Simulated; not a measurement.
**H₂ on a Al(100) slab cut from the Fm-3m phase: a line through a two-coordinate scan**

Aim: follow the energy of H₂ on a Al(100) slab cut from the Fm-3m phase (12 atoms of substrate and one adsorbate in a 2 × 2 cell) along one coordinate, height of the H2 axis above the plane of Al9, with the other held at distance H13-H14 = 0.650 Å.

Computed with an electronic-structure code (DFT PBE, scalar-relativistic, plane waves, PAW, unless a step's input says otherwise).

13 further runs of the same task are left out: 1 that didn't finish, 12 set aside as unsound or not needed.

## (1) The structure to begin with

It takes space group Pmm2 (No. 25, orthorhombic). The conventional cell has a = 5.714 Å, b = 5.714 Å, c = 22.175 Å, α = 90.00°, β = 90.00°, γ = 90.00°. Al (site symmetry m) is surrounded by 8 Al at 2.86 to 2.90 Å. Al (site symmetry m) is surrounded by 12 Al at 2.86 to 2.91 Å and 2 H at 2.93 Å. Around Al (site symmetry m) lie 12 Al at 2.86 to 2.91 Å. Al (site symmetry m) is surrounded by 1 H at 1.19 Å. Around Al (site symmetry m) lie 8 Al at 2.86 to 2.91 Å and 2 H at 3.10 Å. H (site symmetry m) is surrounded by 1 H at 0.65 Å.

Coordinates:

```cif
data_structure
_symmetry_space_group_name_H-M 'P 1'
_symmetry_Int_Tables_number 1
_cell_length_a 5.7135
_cell_length_b 5.7135
_cell_length_c 22.1747
_cell_angle_alpha 90.000
_cell_angle_beta 90.000
_cell_angle_gamma 90.000
_cell_volume 723.88
loop_
_atom_site_label
_atom_site_type_symbol
_atom_site_fract_x
_atom_site_fract_y
_atom_site_fract_z
_atom_site_occupancy
Al1 Al 0.25000 0.25000 0.18039 1
Al2 Al 0.25000 0.75000 0.18039 1
Al3 Al 0.75000 0.25000 0.18039 1
Al4 Al 0.75000 0.75000 0.18039 1
Al5 Al 0.00000 0.00000 0.27441 1
Al6 Al 0.00000 0.50000 0.27441 1
Al7 Al 0.50000 0.00000 0.27441 1
Al8 Al 0.50000 0.50000 0.27441 1
Al9 Al 0.25000 0.25000 0.36865 1
Al10 Al 0.25000 0.75000 0.36865 1
Al11 Al 0.75000 0.25000 0.36865 1
Al12 Al 0.75000 0.75000 0.36865 1
H1 H 0.25000 0.94312 0.38894 1
H2 H 0.25000 0.05688 0.38894 1
```

This is the geometry of the first run shown, built on a cell relaxed beforehand with the same method.

## (2) Plan of the line

Atoms count from 1 in the order of the input.

H2 lies flat over one site of a rigid substrate while its bond length and height are varied.

First coordinate, distance H13-H14: 8 values from 0.650 to 2.650 Å. Second coordinate, height of the H2 axis above the plane of Al9: 9 values from 0.45 to 3.60 Å.

Nothing else is relaxed. Points are written as (first, second).

## (3) The run at (0.650 Å, 0.45 Å)

A dipole layer in the vacuum cancels the field that periodic copies would set up if the slab's two faces differ.

input.yaml reads:

```yaml
crystal:
  lattice:
    - [5.7135165837, 0.0, 0.0]
    - [0.0, 5.7135165837, 0.0]
    - [0.0, 0.0, 22.1746954317]
  atoms:
    - { symbol: Al, position: [0.25, 0.25, 0.1803857921] }
    - { symbol: Al, position: [0.25, 0.75, 0.1803857921] }
    - { symbol: Al, position: [0.75, 0.25, 0.1803857921] }
    - { symbol: Al, position: [0.75, 0.75, 0.1803857921] }
    - { symbol: Al, position: [0.0, 0.0, 0.2744050922] }
    - { symbol: Al, position: [0.0, 0.5, 0.2744050922] }
    - { symbol: Al, position: [0.5, 0.0, 0.2744050922] }
    - { symbol: Al, position: [0.5, 0.5, 0.2744050922] }
    - { symbol: Al, position: [0.25, 0.25, 0.3686497277] }
    - { symbol: Al, position: [0.25, 0.75, 0.3686497277] }
    - { symbol: Al, position: [0.75, 0.25, 0.3686497277] }
    - { symbol: Al, position: [0.75, 0.75, 0.3686497277] }
    - { symbol: H, position: [0.25, 0.9431173437, 0.3889431293] }
    - { symbol: H, position: [0.25, 1.0568826563, 0.3889431293] }
basis:
  ecutwfc: 420
kpoints:
  mp_grid: { grid: [5, 5, 1] }
hamiltonian:
  xc: pbe
  pseudopotentials: { kind: paw, paw: { folder: soft_1 } }
scf:
  occupations: { method: gaussian, width: 0.1 }
output:
  forces: true
  eigenvalues: true
efield:
  axis: 3
  dipole_correction: true
  ramp_width: 0.04
```

Run with:

```sh
> dft run input.yaml --threads 1 --pin off --max-ram 3072MiB --backend cpu --events-out ev --progress --plain --runs-dir out
```

The log of the run, shortened:

```text
Warning: RAYON_NUM_THREADS=1 ignored (pool sized by the plan → 1); use --threads N
[...]
Pseudopotentials: kind: paw
Pseudopotential: Al, paw, valence charge 3, recommended cutoff 420 eV (normal), <dir>
Pseudopotential: H, paw, valence charge 1, recommended cutoff 420 eV (normal), <dir>
Functional definition: PBE
[...]
Crystal: 14 atoms, lattice volume = 723.877 Å³
Basis set: ecut = 420 eV, 14199 PW (Γ), exchange–correlation on 80×80×300 points (8 copies of the dense FFT grid, shifted against one another)
Bands: 33, of which v1, the nominal top of the filled ones, is band 19 counted from 1 (18 counted from 0)
Symmetry: 4 space group operations
Space group: Pmm2 (ITA 25), of the structure as read, at distance tolerance 9.0e-5 Å
k-points: 9 of 25
[...]
SCF iter   1: F=—  HF=-6473.051598 eV  |F-HF|=—  |Δ(HF+E_count)|=         —  Δρ=3.09e-2  dr2=1.37e1  ethr=3.10e-3  p=-0.000 e·Å  D=-4.19e-8 V/Å  ΔV_dip=0.00 eV  dr2_dipole=3.67e-1  V_vac-E_F(+/−)=6.33/6.33 eV  ⟨swp⟩=10.3  Hψ=2011  notcnv=0  defer=1
[...]
SCF iter   9: F=-6469.907316 eV  HF=-6469.907315 eV  |F-HF|=2.87e-7  |Δ(HF+E_count)|=   1.30e-6  Δρ=2.31e-6  dr2=6.10e-8  ethr=2.63e-10  p=0.036 e·Å  D=9.05e-3 V/Å  ΔV_dip=-0.20 eV  dr2_dipole=2.19e-9  V_vac-E_F(+/−)=4.11/4.32 eV  ⟨swp⟩=28.3  Hψ=2499  notcnv=0
[...]
SCF converged after 9 iterations
Free energy (F): -6469.907316 eV
[...]
E sigma→0 (E₀):  -6469.896542 eV
Entropy (-TS):   -0.021547 eV (-1.539 meV/atom)
Fermi energy:    -0.748504 eV
Dipole field:    D = 0.009015 V/Å  (p = 0.036064 e·Å, saw-weighted, corrected)
Work function:   Φ+ = 4.1151 eV   Φ− = 4.3150 eV
Levels:          The Fermi level and band energies are counted from a zero that moves with the ramp; work functions are not
[...]
--- Forces (eV/Å), atoms counted from 1 ---
  atom   1  Al     0.00000000    -0.05210548    -0.04254569
  atom   2  Al     0.00000000     0.05210548    -0.04254569
  atom   3  Al     0.00000000    -0.03268877     0.01574956
  atom   4  Al     0.00000000     0.03268877     0.01574956
  atom   5  Al     0.01294469     0.00000000    -0.02459768
  atom   6  Al     0.00090515     0.00000000    -0.07996950
  atom   7  Al    -0.01294469     0.00000000    -0.02459768
  atom   8  Al    -0.00090515     0.00000000    -0.07996950
[...]
--- Band table (eV; the first three rows and the last of 9) ---
[...]
```

Wall time 35 s (1 thread of Arm Neoverse N1, shared host); peak memory 0.65 GiB.

This gives work function 4.12 eV (top face), 4.32 eV (bottom face); dipole along +c 0.036 e·Å per cell.

## (4) Point (0.650 Å, 0.77 Å)

Edit input.yaml of step 3 so:

```diff
@@ -18,4 +18,4 @@
     - { symbol: Al, position: [0.75, 0.75, 0.3686497277] }
-    - { symbol: H, position: [0.25, 0.9431173437, 0.3889431293] }
-    - { symbol: H, position: [0.25, 1.0568826563, 0.3889431293] }
+    - { symbol: H, position: [0.25, 0.9431173437, 0.4033739926] }
+    - { symbol: H, position: [0.25, 1.0568826563, 0.4033739926] }
 basis:
```

Run with:

```sh
> dft run input.yaml --threads 1 --pin off --max-ram 3072MiB --backend cpu --events-out ev --progress --plain --runs-dir out
```

The log of the run, shortened:

```text
Warning: RAYON_NUM_THREADS=1 ignored (pool sized by the plan → 1); use --threads N
[...]
Pseudopotentials: kind: paw
Pseudopotential: Al, paw, valence charge 3, recommended cutoff 420 eV (normal), <dir>
Pseudopotential: H, paw, valence charge 1, recommended cutoff 420 eV (normal), <dir>
Functional definition: PBE
[...]
Crystal: 14 atoms, lattice volume = 723.877 Å³
Basis set: ecut = 420 eV, 14199 PW (Γ), exchange–correlation on 80×80×300 points (8 copies of the dense FFT grid, shifted against one another)
Bands: 33, of which v1, the nominal top of the filled ones, is band 19 counted from 1 (18 counted from 0)
Symmetry: 4 space group operations
Space group: Pmm2 (ITA 25), of the structure as read, at distance tolerance 9.0e-5 Å
k-points: 9 of 25
[...]
SCF converged after 9 iterations
Free energy (F): -6473.281753 eV
[...]
E sigma→0 (E₀):  -6473.270254 eV
Entropy (-TS):   -0.022998 eV (-1.643 meV/atom)
Fermi energy:    -0.710395 eV
Dipole field:    D = 0.011272 V/Å  (p = 0.045093 e·Å, saw-weighted, corrected)
Work function:   Φ+ = 4.0448 eV   Φ− = 4.2948 eV
Levels:          The Fermi level and band energies are counted from a zero that moves with the ramp; work functions are not
[...]
--- Forces (eV/Å), atoms counted from 1 ---
  atom   1  Al     0.00000000    -0.04901327    -0.00378084
  atom   2  Al     0.00000000     0.04901327    -0.00378084
  atom   3  Al     0.00000000     0.02073901    -0.04186981
  atom   4  Al     0.00000000    -0.02073901    -0.04186981
  atom   5  Al     0.06921004     0.00000000     0.14392686
  atom   6  Al    -0.00149986     0.00000000    -0.04256825
  atom   7  Al    -0.06921004     0.00000000     0.14392686
  atom   8  Al     0.00149986     0.00000000    -0.04256825
[...]
--- Band table (eV; the first three rows and the last of 9) ---
[...]
```

Wall time 35 s (1 thread of Arm Neoverse N1, shared host); peak memory 0.65 GiB.

This gives work function 4.04 eV (top face), 4.29 eV (bottom face); dipole along +c 0.045 e·Å per cell.

## (5) Point (0.650 Å, 1.09 Å)

Edit input.yaml of step 4 so:

```diff
@@ -18,4 +18,4 @@
     - { symbol: Al, position: [0.75, 0.75, 0.3686497277] }
-    - { symbol: H, position: [0.25, 0.9431173437, 0.4033739926] }
-    - { symbol: H, position: [0.25, 1.0568826563, 0.4033739926] }
+    - { symbol: H, position: [0.25, 0.9431173437, 0.417804856] }
+    - { symbol: H, position: [0.25, 1.0568826563, 0.417804856] }
 basis:
```

Run with:

```sh
> dft run input.yaml --threads 1 --pin off --max-ram 3072MiB --backend cpu --events-out ev --progress --plain --runs-dir out
```

The log of the run, shortened:

```text
[...]
SCF converged after 9 iterations
Free energy (F): -6475.388093 eV
[...]
E sigma→0 (E₀):  -6475.380599 eV
Entropy (-TS):   -0.014989 eV (-1.071 meV/atom)
Fermi energy:    -0.693870 eV
Dipole field:    D = 0.014423 V/Å  (p = 0.057699 e·Å, saw-weighted, corrected)
Work function:   Φ+ = 3.9877 eV   Φ− = 4.3076 eV
Levels:          The Fermi level and band energies are counted from a zero that moves with the ramp; work functions are not
[...]
--- Forces (eV/Å), atoms counted from 1 ---
  atom   1  Al     0.00000000    -0.03505738     0.03658281
  atom   2  Al     0.00000000     0.03505738     0.03658281
  atom   3  Al     0.00000000     0.09832617    -0.08529948
  atom   4  Al     0.00000000    -0.09832617    -0.08529948
  atom   5  Al     0.07444359     0.00000000     0.20737157
  atom   6  Al     0.01514521     0.00000000    -0.03288131
  atom   7  Al    -0.07444359     0.00000000     0.20737157
  atom   8  Al    -0.01514521     0.00000000    -0.03288131
[...]
--- Band table (eV; the first three rows and the last of 9) ---
[...]
```

Wall time 37 s (1 thread of Arm Neoverse N1, shared host); peak memory 0.65 GiB.

Read from this run: work function 3.99 eV (top face), 4.31 eV (bottom face); dipole along +c 0.058 e·Å per cell.

## (6) Grid point (0.650 Å, 1.41 Å)

Edit input.yaml of step 5 so:

```diff
@@ -18,4 +18,4 @@
     - { symbol: Al, position: [0.75, 0.75, 0.3686497277] }
-    - { symbol: H, position: [0.25, 0.9431173437, 0.417804856] }
-    - { symbol: H, position: [0.25, 1.0568826563, 0.417804856] }
+    - { symbol: H, position: [0.25, 0.9431173437, 0.4322357194] }
+    - { symbol: H, position: [0.25, 1.0568826563, 0.4322357194] }
 basis:
```

Run with:

```sh
> dft run input.yaml --threads 1 --pin off --max-ram 3072MiB --backend cpu --events-out ev --progress --plain --runs-dir out
```

The log of the run, shortened:

```text
[...]
SCF converged after 10 iterations
Free energy (F): -6476.393180 eV
[...]
E sigma→0 (E₀):  -6476.382665 eV
Entropy (-TS):   -0.021030 eV (-1.502 meV/atom)
Fermi energy:    -0.681768 eV
Dipole field:    D = 0.016912 V/Å  (p = 0.067655 e·Å, saw-weighted, corrected)
Work function:   Φ+ = 3.9384 eV   Φ− = 4.3134 eV
Levels:          The Fermi level and band energies are counted from a zero that moves with the ramp; work functions are not
[...]
--- Forces (eV/Å), atoms counted from 1 ---
  atom   1  Al     0.00000000    -0.02890540     0.05570657
  atom   2  Al     0.00000000     0.02890540     0.05570657
  atom   3  Al     0.00000000     0.07864252    -0.06254622
  atom   4  Al     0.00000000    -0.07864252    -0.06254622
  atom   5  Al    -0.01604239     0.00000000     0.16023259
  atom   6  Al     0.01637260     0.00000000    -0.03088291
  atom   7  Al     0.01604239     0.00000000     0.16023259
  atom   8  Al    -0.01637260     0.00000000    -0.03088291
[...]
--- Band table (eV; the first three rows and the last of 9) ---
[...]
```

Wall time 41 s (1 thread of Arm Neoverse N1, shared host); peak memory 0.65 GiB.

Read from this run: work function 3.94 eV (top face), 4.31 eV (bottom face); dipole along +c 0.068 e·Å per cell.

(Continued in part 2 of 2.)
